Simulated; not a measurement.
**ZrI₂Cl₂: a spread of methods and bases**

Aim: run ZrI₂Cl₂ under a spread of inputs, and see what each costs and gives.

Method: the settings change from run to run; program: unnamed code, Gaussian basis.

## (1) The molecule

The geometry comes from an earlier relaxation with PBE0-D4 in a triple-zeta def2 set; it is a stationary point. Zr, I take a core potential in def2 sets; no spin-orbit term is included.

SMILES `[Cl][Zr]([Cl])([I])[I]`, 5 atoms, charge 0, spin multiplicity 1.

Atoms are counted from 1 here; the program's logs count them from 0.

Bond lengths: Cl1–Zr2 2.311 Å, Zr2–Cl3 2.311 Å, Zr2–I4 2.681 Å, Zr2–I5 2.681 Å. Angles: Cl1–Zr2–Cl3 109.6°, Cl1–Zr2–I4 109.5°, Cl1–Zr2–I5 109.5°, Cl3–Zr2–I4 109.5°, Cl3–Zr2–I5 109.5°, I4–Zr2–I5 109.3°.

## (2) wPBEh/def2-mTZVPP

Options: multiplicity 3, a point charge of 0.50 e beside it, the search for lower states set to off.

The input, in.yaml:

```yaml
crystal:
  periodic: [false, false, false]
  atoms:
    - {symbol: Cl, position_ang: [-0.150662, -0.645690, 2.262820]}
    - {symbol: Zr, position_ang: [0.064675, -0.067493, 0.035879]}
    - {symbol: Cl, position_ang: [1.937386, -1.088618, -0.853012]}
    - {symbol: I, position_ang: [-2.112278, -0.865210, -1.309656]}
    - {symbol: I, position_ang: [0.310881, 2.593309, -0.177432]}
basis:
  gaussian: {orbitals: def2-mTZVPP, point_charges: [{charge: 0.50, position_ang: [5.826, 0.247, 0.116]}]}
magnetization: {spin_polarized: true, initial_magnetization: 2}
hamiltonian: {xc: {name: wPBEh}}
scf: {lower_state_search: off}
```

On the command line:

```
dft run in.yaml --threads 4 --pin off --events-out ev --progress --plain --max-ram 11315MiB
```

Standard output:

```text
Functional definition: wPBEh
  name "wPBEh"
  cite "Heyd, Scuseria & Ernzerhof, J. Chem. Phys. 118, 8207 (2003) doi:10.1063/1.1564060"
  cite "Krukau, Vydrov, Izmaylov & Scuseria, J. Chem. Phys. 125, 224106 (2006) doi:10.1063/1.2404663"
  cite "Heyd & Scuseria, J. Chem. Phys. 120, 7274 (2004) doi:10.1063/1.1668634"
  cite "Ernzerhof & Perdew, J. Chem. Phys. 109, 3313 (1998) doi:10.1063/1.476928"
  cite "Perdew, Burke & Ernzerhof, Phys. Rev. Lett. 77, 3865 (1996) doi:10.1103/PhysRevLett.77.3865"
  parent pbe
  parameter a = 0.25
  parameter omega = 0.11/bohr
  exchange = wpbe_x - a*pbe_x_sr(omega) + a*exact_x_sr(omega)
  correlation = pbe_c
these checks for a lower state are left out or cut short: stability, starts, cluster_reference, orbital_swaps, neighbouring_geometries, increment
1539 factors; integrals over basis functions are off by at most 2.1e-4 eV
89 factors; integrals over basis functions are off by at most 2.1e-6 eV
mean field evaluation 1: about -42518.1087 eV, gradient 2.1e1 eV
mean field evaluation 2: about -42505.7806 eV, gradient 4.3e1 eV
mean field evaluation 4: about -42520.1167 eV, gradient 1.0e1 eV
mean field evaluation 8: about -42521.2485 eV, gradient 5.7e-1 eV
mean field evaluation 16: about -42521.2889 eV, gradient 1.1e-1 eV
mean field evaluation 32: about -42521.2941 eV, gradient 1.5e-3 eV
mean field -42521.29413922 eV, -1562.6287376481 hartree, gradient 8.8e-6 eV, S^2 2.004616; 0 other end points of the search recorded, 0 dependent functions left out
reference -42521.29419184 eV, -1562.6287395817 hartree; 49, 47 occupied and 110, 112 virtual orbitals, 1539 factors
Total energy: -42521.29419184 eV, -1562.6287395817 hartree
Checks for a lower state left out: stability, starts, cluster_reference, orbital_swaps, neighbouring_geometries, increment
```

Wall time 12 s (4 threads of Arm Neoverse V1, shared host); peak memory 0.59 GiB.

⟨S²⟩ 2.005.

## (3) LC-wPBE/def2-TZVPD

Set apart from the defaults: unrestricted orbitals.

Changes to in.yaml since step 2:

```diff
@@ -9,5 +9,4 @@
 basis:
-  gaussian: {orbitals: def2-mTZVPP, point_charges: [{charge: 0.50, position_ang: [5.826, 0.247, 0.116]}]}
-magnetization: {spin_polarized: true, initial_magnetization: 2}
-hamiltonian: {xc: {name: wPBEh}}
-scf: {lower_state_search: off}
+  gaussian: {orbitals: def2-TZVPD}
+magnetization: {spin_polarized: true, initial_magnetization: 0}
+hamiltonian: {xc: {name: LC-wPBE}}
```

Same command.

Standard output:

```text
Functional definition: LC-wPBE
  name "LC-wPBE"
  cite "Vydrov & Scuseria, J. Chem. Phys. 125, 234109 (2006) doi:10.1063/1.2409292"
  cite "Heyd & Scuseria, J. Chem. Phys. 120, 7274 (2004) doi:10.1063/1.1668634"
  cite "Ernzerhof & Perdew, J. Chem. Phys. 109, 3313 (1998) doi:10.1063/1.476928"
  cite "Perdew, Burke & Ernzerhof, Phys. Rev. Lett. 77, 3865 (1996) doi:10.1103/PhysRevLett.77.3865"
  parent pbe
  parameter omega = 0.4/bohr
  exchange = pbe_x_sr(omega) + exact_x_lr(omega)
  correlation = pbe_c
1709 factors; their error is unknown
601 factors; integrals over basis functions are off by at most 4.5e-5 eV
mean field evaluation 1: about -42529.4284 eV, gradient 2.0e1 eV
mean field evaluation 2: about -42526.8680 eV, gradient 3.5e1 eV
mean field evaluation 4: about -42532.1292 eV, gradient 1.2e0 eV
mean field evaluation 8: about -42532.1217 eV, gradient 1.1e-1 eV
mean field evaluation 16: about -42532.1218 eV, gradient 5.0e-5 eV
mean field -42532.12181494 eV, -1563.0266473915 hartree, gradient 5.0e-5 eV, S^2 0.000000; 0 other end points of the search recorded, 0 dependent functions left out
reference -42532.12181497 eV, -1563.0266473924 hartree; 48, 48 occupied and 202, 202 virtual orbitals, 1709 factors
Total energy: -42532.12181497 eV, -1563.0266473924 hartree
```

Run time: 10 s. Hardware: 4 threads of Arm Neoverse V1, shared host; peak memory 0.96 GiB.

⟨S²⟩ 0.000.

## (4) PBE/def2-TZVP

Options: coordinates scaled by 1.12, D4 dispersion, the search for lower states set to full.

The input, in.yaml:

```yaml
crystal:
  periodic: [false, false, false]
  atoms:
    - {symbol: Cl, position_ang: [-0.168742, -0.723172, 2.534359]}
    - {symbol: Zr, position_ang: [0.072436, -0.075592, 0.040185]}
    - {symbol: Cl, position_ang: [2.169872, -1.219252, -0.955373]}
    - {symbol: I, position_ang: [-2.365752, -0.969035, -1.466815]}
    - {symbol: I, position_ang: [0.348186, 2.904506, -0.198723]}
basis:
  gaussian: {orbitals: def2-TZVP}
hamiltonian: {xc: {name: PBE}, dispersion: d4}
scf: {lower_state_search: full}
output: {forces: true}
```

Same command.

Standard output:

```text
Functional definition: PBE
  name "PBE"
  cite "Perdew, Burke & Ernzerhof, Phys. Rev. Lett. 77, 3865 (1996) doi:10.1103/PhysRevLett.77.3865"
  parent pbe
  parameter kappa = 0.804
  parameter beta = 0.06672455060314922
  exchange = pbe_x(kappa = kappa, mu = beta*pi^2/3)
  correlation = pbe_c(beta = beta)
1567 factors; their error is unknown
mean field evaluation 1: about -42522.8443 eV, gradient 2.7e1 eV
mean field evaluation 2: about -42380.6021 eV, gradient 2.6e2 eV
mean field evaluation 4: about -42524.8681 eV, gradient 7.8e0 eV
mean field evaluation 8: about -42525.0445 eV, gradient 1.0e-1 eV
mean field evaluation 16: about -42525.0296 eV, gradient 8.6e-4 eV
mean field evaluation 32: about -42510.5769 eV, gradient 4.2e1 eV
mean field evaluation 64: about -42518.1576 eV, gradient 1.4e1 eV
mean field evaluation 96: about -42525.0295 eV, gradient 1.2e-1 eV
mean field evaluation 128: about -42525.0296 eV, gradient 5.0e-5 eV
mean field -42525.02956105 eV, -1562.7660118683 hartree, gradient 4.4e-5 eV, S^2 0.000000; 5 other end points of the search recorded, 0 dependent functions left out
the calculation of the forces begins
reference -42525.02961309 eV, -1562.7660137806 hartree; 48, 48 occupied and 166, 166 virtual orbitals, 1567 factors
Total energy: -42525.25773892 eV, -1562.7743972504 hartree
Atom 0 at    -0.168742    -0.723172     2.534359 Å, force     0.235341     0.683187    -2.590409 eV/Å
Atom 1 at     0.072436    -0.075592     0.040185 Å, force     0.424709    -0.409882     0.342799 eV/Å
Atom 2 at     2.169872    -1.219252    -0.955373 Å, force    -2.182841     1.196132     1.018105 eV/Å
Atom 3 at    -2.365752    -0.969035    -1.466815 Å, force     1.731110     0.649343     1.067852 eV/Å
Atom 4 at     0.348186     2.904506    -0.198723 Å, force    -0.208319    -2.118779     0.161652 eV/Å
Dipole moment:    -0.133190     0.128526    -0.107534 e Å
```

Run time: 12 s. Hardware: 4 threads of Arm Neoverse V1, shared host; peak memory 0.61 GiB.

Largest force 2.689 eV/Å, dipole 1.03 D.

## (5) SVWN5/def2-SVP

Options: coordinates scaled by 1.25.

The input, in.yaml:

```yaml
crystal:
  periodic: [false, false, false]
  atoms:
    - {symbol: Cl, position_ang: [-0.188328, -0.807112, 2.828526]}
    - {symbol: Zr, position_ang: [0.080844, -0.084367, 0.044849]}
    - {symbol: Cl, position_ang: [2.421732, -1.360772, -1.066265]}
    - {symbol: I, position_ang: [-2.640348, -1.081512, -1.637070]}
    - {symbol: I, position_ang: [0.388601, 3.241636, -0.221789]}
basis:
  gaussian: {orbitals: def2-SVP}
hamiltonian: {xc: {name: SVWN5}}
```

Launched as before.

Standard output:

```text
Functional definition: SVWN5
  name "SVWN5"
  cite "Dirac, Proc. Camb. Phil. Soc. 26, 376 (1930) doi:10.1017/S0305004100016108"
  cite "Slater, Phys. Rev. 81, 385 (1951) doi:10.1103/PhysRev.81.385"
  cite "Vosko, Wilk & Nusair, Can. J. Phys. 58, 1200 (1980) doi:10.1139/p80-159"
  exchange = slater_x
  correlation = vwn5_c
1300 factors; their error is unknown
mean field evaluation 1: about -42408.6931 eV, gradient 4.0e1 eV
mean field evaluation 2: about -41933.1041 eV, gradient 3.1e2 eV
mean field evaluation 4: about -42190.5528 eV, gradient 2.6e2 eV
mean field evaluation 8: about -42416.3640 eV, gradient 6.4e-2 eV
mean field evaluation 16: about -42401.4104 eV, gradient 5.1e1 eV
mean field -42416.36404435 eV, -1558.7726277856 hartree, gradient 7.6e-6 eV, S^2 0.000000; 0 other end points of the search recorded, 0 dependent functions left out
reference -42416.36411030 eV, -1558.7726302095 hartree; 48, 48 occupied and 71, 71 virtual orbitals, 1300 factors
Total energy: -42416.36411030 eV, -1558.7726302095 hartree
```

It took 1.2 s on 4 threads of Arm Neoverse V1, shared host.

## (6) BLYP/def2-TZVPP

This run has atoms shaken by 0.08 Å, a point charge of -1.00 e beside it.

The input, in.yaml:

```yaml
crystal:
  periodic: [false, false, false]
  atoms:
    - {symbol: Cl, position_ang: [-0.205156, -0.730949, 2.239271]}
    - {symbol: Zr, position_ang: [0.055262, -0.143336, -0.059370]}
    - {symbol: Cl, position_ang: [1.831409, -1.198183, -0.874525]}
    - {symbol: I, position_ang: [-2.081470, -0.996692, -1.414101]}
    - {symbol: I, position_ang: [0.354977, 2.434507, -0.274777]}
basis:
  gaussian: {orbitals: def2-TZVPP, point_charges: [{charge: -1.00, position_ang: [4.343, -0.900, 0.817]}]}
hamiltonian: {xc: {name: BLYP}}
output: {forces: true}
```

Launched as before.

Standard output:

```text
Functional definition: BLYP
  name "BLYP"
  cite "Becke, Phys. Rev. A 38, 3098 (1988) doi:10.1103/PhysRevA.38.3098"
  cite "Lee, Yang & Parr, Phys. Rev. B 37, 785 (1988) doi:10.1103/PhysRevB.37.785"
  parameter beta = 0.0042
  parameter a = 0.04918
  parameter b = 0.132
  parameter c = 0.2533
  parameter d = 0.349
  exchange = b88_x(beta = beta)
  correlation = lyp_c(a = a, b = b, c = c, d = d)
1634 factors; their error is unknown
mean field evaluation 1: about -42531.1966 eV, gradient 3.0e1 eV
mean field evaluation 2: about -42525.0167 eV, gradient 5.8e1 eV
mean field evaluation 4: about -42533.3939 eV, gradient 3.6e0 eV
mean field evaluation 8: about -42533.4220 eV, gradient 2.0e-1 eV
mean field evaluation 16: about -42533.3971 eV, gradient 3.9e-4 eV
mean field -42533.39705004 eV, -1563.0735114168 hartree, gradient 4.1e-5 eV, S^2 0.000000; 0 other end points of the search recorded, 0 dependent functions left out
the calculation of the forces begins
reference -42533.39743502 eV, -1563.0735255648 hartree; 48, 48 occupied and 192, 192 virtual orbitals, 1634 factors
Total energy: -42533.39743502 eV, -1563.0735255648 hartree
Atom 0 at    -0.205156    -0.730949     2.239271 Å, force    -0.086565     0.059214    -0.183012 eV/Å
Atom 1 at     0.055262    -0.143336    -0.059370 Å, force    -0.253423    -0.860049     1.622735 eV/Å
Atom 2 at     1.831409    -1.198183    -0.874525 Å, force     1.458345    -0.670731    -0.463047 eV/Å
Atom 3 at    -2.081470    -0.996692    -1.414101 Å, force    -0.927080    -0.302915    -0.572652 eV/Å
Atom 4 at     0.354977     2.434507    -0.274777 Å, force     0.169222     1.764372    -0.200431 eV/Å
Dipole moment:     0.812171    -0.082726    -0.030365 e Å
```

Wall time 4.6 s (4 threads of Arm Neoverse V1, shared host).

Largest force 1.854 eV/Å, dipole 3.92 D.

## (7) B97/ANO-RCC-VTZP

The input, in.yaml:

```yaml
crystal:
  periodic: [false, false, false]
  atoms:
    - {symbol: Cl, position_ang: [-0.150662, -0.645690, 2.262820]}
    - {symbol: Zr, position_ang: [0.064675, -0.067493, 0.035879]}
    - {symbol: Cl, position_ang: [1.937386, -1.088618, -0.853012]}
    - {symbol: I, position_ang: [-2.112278, -0.865210, -1.309656]}
    - {symbol: I, position_ang: [0.310881, 2.593309, -0.177432]}
basis:
  gaussian: {orbitals: ANO-RCC-VTZP}
hamiltonian: {xc: {name: B97}}
```

The command is unchanged.

Standard output:

```text
Functional definition: B97
  name "B97"
  cite "Becke, J. Chem. Phys. 107, 8554 (1997) doi:10.1063/1.475007"
  parameter cx = 0.1943
  parameter cx0 = 0.8094
  parameter cx1 = 0.5073
  parameter cx2 = 0.7481
  parameter css0 = 0.1737
  parameter css1 = 2.3487
  parameter css2 = -2.4868
  parameter cos0 = 0.9454
  parameter cos1 = 0.7471
  parameter cos2 = -4.5961
  exchange = spin_sum(e_x_unif_s*poly(b97_u_x, cx0, cx1, cx2)) + cx*exact_x
  correlation = spin_sum(e_c_pw_same_spin*poly(b97_u_same, css0, css1, css2))
      + integral(e_c_pw_opposite_spin*poly(b97_u_opposite, cos0, cos1, cos2))
2113 factors; integrals over basis functions are off by at most 8.2e-4 eV
mean field evaluation 1: about -510285.4778 eV, gradient 2.1e1 eV
mean field evaluation 2: about -510284.7557 eV, gradient 2.9e1 eV
mean field evaluation 4: about -510286.4144 eV, gradient 3.1e0 eV
mean field evaluation 8: about -510286.4488 eV, gradient 1.3e-1 eV
mean field evaluation 16: about -510286.4489 eV, gradient 6.1e-5 eV
mean field -510286.44887745 eV, -18752.6811116683 hartree, gradient 6.1e-5 eV, S^2 0.000000; 0 other end points of the search recorded, 0 dependent functions left out
reference -510286.44891646 eV, -18752.6811131017 hartree; 90, 90 occupied and 182, 182 virtual orbitals, 2113 factors
Total energy: -510286.44891646 eV, -18752.6811131017 hartree
Relativity: scalar
```

Wall time 56 s (4 threads of Arm Neoverse V1, shared host); peak memory 1.7 GiB.

## (8) wB97/def2-mTZVP

This run has charge +1, multiplicity 2, atoms shaken by 0.08 Å, finite nuclei, a point charge of 1.00 e beside it.

The input, in.yaml:

```yaml
crystal:
  periodic: [false, false, false]
  atoms:
    - {symbol: Cl, position_ang: [-0.252494, -0.639729, 2.228072]}
    - {symbol: Zr, position_ang: [0.089835, -0.105814, -0.000055]}
    - {symbol: Cl, position_ang: [1.889389, -1.121719, -0.839686]}
    - {symbol: I, position_ang: [-2.232741, -0.884795, -1.213097]}
    - {symbol: I, position_ang: [0.279856, 2.616086, -0.351462]}
basis:
  gaussian: {orbitals: def2-mTZVP, nuclear_model: gaussian, point_charges: [{charge: 1.00, position_ang: [4.644, 0.189, 0.870]}]}
total_charge: 1
magnetization: {spin_polarized: true, initial_magnetization: 1}
hamiltonian: {xc: {name: wB97}}
output: {forces: true}
```

The command is unchanged.

Standard output:

```text
Functional definition: wB97
  name "wB97"
  cite "Chai & Head-Gordon, J. Chem. Phys. 128, 084106 (2008) doi:10.1063/1.2834918"
  cite "Becke, J. Chem. Phys. 107, 8554 (1997) doi:10.1063/1.475007"
  parameter omega = 0.4/bohr
  parameter cx1 = 1.13116
  parameter cx2 = -2.74915
  parameter cx3 = 12.0900
  parameter cx4 = -5.71642
  parameter css1 = -2.55352
  parameter css2 = 11.8926
  parameter css3 = -26.9452
  parameter css4 = 17.0927
  parameter cos1 = 3.99051
  parameter cos2 = -17.0066
  parameter cos3 = 1.07292
  parameter cos4 = 8.88211
  # The coefficients of nought are those of the uniform gas.
  exchange = spin_sum(e_x_unif_sr(omega)*poly(b97_u_x, 1, cx1, cx2, cx3, cx4)) + exact_x_lr(omega)
  correlation = spin_sum(e_c_pw_same_spin*poly(b97_u_same, 1, css1, css2, css3, css4))
      + integral(e_c_pw_opposite_spin*poly(b97_u_opposite, 1, cos1, cos2, cos3, cos4))
1405 factors; their error is unknown
511 factors; integrals over basis functions are off by at most 3.0e-5 eV
mean field evaluation 1: about -42516.9389 eV, gradient 2.4e1 eV
mean field evaluation 2: about -42515.7588 eV, gradient 3.2e1 eV
mean field evaluation 4: about -42520.5233 eV, gradient 1.6e0 eV
mean field evaluation 8: about -42520.5634 eV, gradient 2.5e-1 eV
mean field evaluation 16: about -42520.5445 eV, gradient 2.0e-2 eV
mean field evaluation 32: about -42520.5449 eV, gradient 1.2e-2 eV
mean field evaluation 64: about -42520.4951 eV, gradient 2.4e-1 eV
mean field -42520.54489855 eV, -1562.6012035614 hartree, gradient 2.3e-7 eV, S^2 0.782599; 6 other end points of the search recorded, 0 dependent functions left out
the calculation of the forces begins
reference -42520.54488398 eV, -1562.6012030256 hartree; 48, 47 occupied and 101, 102 virtual orbitals, 1405 factors
Total energy: -42520.54488398 eV, -1562.6012030256 hartree
Atom 0 at    -0.252494    -0.639729     2.228072 Å, force     0.253913     0.136676    -0.673468 eV/Å
Atom 1 at     0.089835    -0.105814    -0.000055 Å, force    -0.905528     1.839745     1.761561 eV/Å
Atom 2 at     1.889389    -1.121719    -0.839686 Å, force     1.543696    -0.762580    -0.528881 eV/Å
Atom 3 at    -2.232741    -0.884795    -1.213097 Å, force    -0.923834    -0.133551    -0.591902 eV/Å
Atom 4 at     0.279856     2.616086    -0.351462 Å, force    -0.238882    -1.025204     0.021249 eV/Å
Dipole moment:    -1.145307    -0.304303    -0.483404 e Å
```

It took 80 s on 4 threads of Arm Neoverse V1, shared host; peak memory 0.97 GiB.

Largest force 2.703 eV/Å, ⟨S²⟩ 0.783.

## (9) B3LYP/def2-TZVP

Options: D3(BJ) with three-body dispersion, relativity set to scalar.

The input, in.yaml:

```yaml
crystal:
  periodic: [false, false, false]
  atoms:
    - {symbol: Cl, position_ang: [-0.150662, -0.645690, 2.262820]}
    - {symbol: Zr, position_ang: [0.064675, -0.067493, 0.035879]}
    - {symbol: Cl, position_ang: [1.937386, -1.088618, -0.853012]}
    - {symbol: I, position_ang: [-2.112278, -0.865210, -1.309656]}
    - {symbol: I, position_ang: [0.310881, 2.593309, -0.177432]}
basis:
  gaussian: {orbitals: def2-TZVP}
hamiltonian: {xc: {name: B3LYP}, dispersion: d3bjatm, pseudopotentials: {relativity: scalar}}
output: {forces: true}
```

The command is unchanged.

Standard output:

```text
Functional definition: B3LYP
  name "B3LYP"
  cite "Stephens, Devlin, Chabalowski & Frisch, J. Phys. Chem. 98, 11623 (1994) doi:10.1021/j100096a001"
  cite "Becke, Phys. Rev. A 38, 3098 (1988) doi:10.1103/PhysRevA.38.3098"
  cite "Lee, Yang & Parr, Phys. Rev. B 37, 785 (1988) doi:10.1103/PhysRevB.37.785"
  cite "Vosko, Wilk & Nusair, Can. J. Phys. 58, 1200 (1980) doi:10.1139/p80-159"
  parameter a0 = 0.2
  parameter ax = 0.72
  parameter ac = 0.81
  exchange = (1 - a0 - ax)*slater_x + ax*b88_x + a0*exact_x
  correlation = (1 - ac)*vwn_rpa_c + ac*lyp_c
1703 factors; their error is unknown
mean field evaluation 1: about -42610.0433 eV, gradient 2.1e1 eV
mean field evaluation 2: about -42609.0029 eV, gradient 3.1e1 eV
mean field evaluation 4: about -42611.0544 eV, gradient 3.3e0 eV
mean field evaluation 8: about -42611.0824 eV, gradient 5.5e-2 eV
mean field evaluation 16: about -42611.5911 eV, gradient 1.8e-4 eV
mean field -42611.59106355 eV, -1565.9470884117 hartree, gradient 5.4e-5 eV, S^2 0.000000; 0 other end points of the search recorded, 0 dependent functions left out
the calculation of the forces begins
reference -42611.59134724 eV, -1565.9470988372 hartree; 48, 48 occupied and 166, 166 virtual orbitals, 1703 factors
Total energy: -42612.15292035 eV, -1565.9677362683 hartree
Relativity: scalar
Atom 0 at    -0.150662    -0.645690     2.262820 Å, force    -0.025978    -0.069050     0.266564 eV/Å
Atom 1 at     0.064675    -0.067493     0.035879 Å, force    -0.036585     0.035281    -0.029360 eV/Å
Atom 2 at     1.937386    -1.088618    -0.853012 Å, force     0.224307    -0.122215    -0.106681 eV/Å
Atom 3 at    -2.112278    -0.865210    -1.309656 Å, force    -0.183810    -0.068883    -0.113364 eV/Å
Atom 4 at     0.310881     2.593309    -0.177432 Å, force     0.022066     0.224866    -0.017159 eV/Å
Dipole moment:    -0.061647     0.059489    -0.049779 e Å
```

Wall time 7 s (4 threads of Arm Neoverse V1, shared host); peak memory 0.82 GiB.

Largest force 0.277 eV/Å, dipole 0.48 D.

## (10) All runs side by side

```csv
level,charge,multiplicity,geometry,functions,energy (eV),time
wPBEh/def2-mTZVPP,0,3,"relaxed, point charge",159,-42521.294,12 s
LC-wPBE/def2-TZVPD,0,1,relaxed,250,-42532.122,10 s
PBE/def2-TZVP,0,1,scaled,214,-42525.258,12 s
SVWN5/def2-SVP,0,1,scaled,119,-42416.364,1.2 s
BLYP/def2-TZVPP,0,1,"shaken, point charge",240,-42533.397,4.6 s
B97/ANO-RCC-VTZP,0,1,relaxed,272,-510286.449,56 s
wB97/def2-mTZVP,1,2,"shaken, point charge",149,-42520.545,80 s
B3LYP/def2-TZVP,0,1,relaxed,214,-42612.153,7 s
```

## (11) Summary of results

| quantity | value |
| --- | --- |
| runs | 8 |
| quickest | SVWN5/def2-SVP, 1.2 s |
| slowest | wB97/def2-mTZVP, 80 s |
| spread of total energies, same state and geometry | 467754.3 eV |

**Reading.** Run time spans a factor of 64, from SVWN5/def2-SVP to wB97/def2-mTZVP. The jobs differ in tasks and options as well as level. Total energies at one charge and spin differ by 467754 eV between levels, so only differences within one level mean anything. Some of these runs are scalar-relativistic and others not, which shifts the totals of all-electron atoms past neon by several eV an atom and more; core potentials, where a basis has them, take the core out of the total altogether. At the PBE0-D4/def2-TZVP geometry and in the same state, the sound runs without point charges leave forces up to 0.28 eV/Å (B3LYP/def2-TZVP), against 2.7 eV/Å where the atoms were moved.
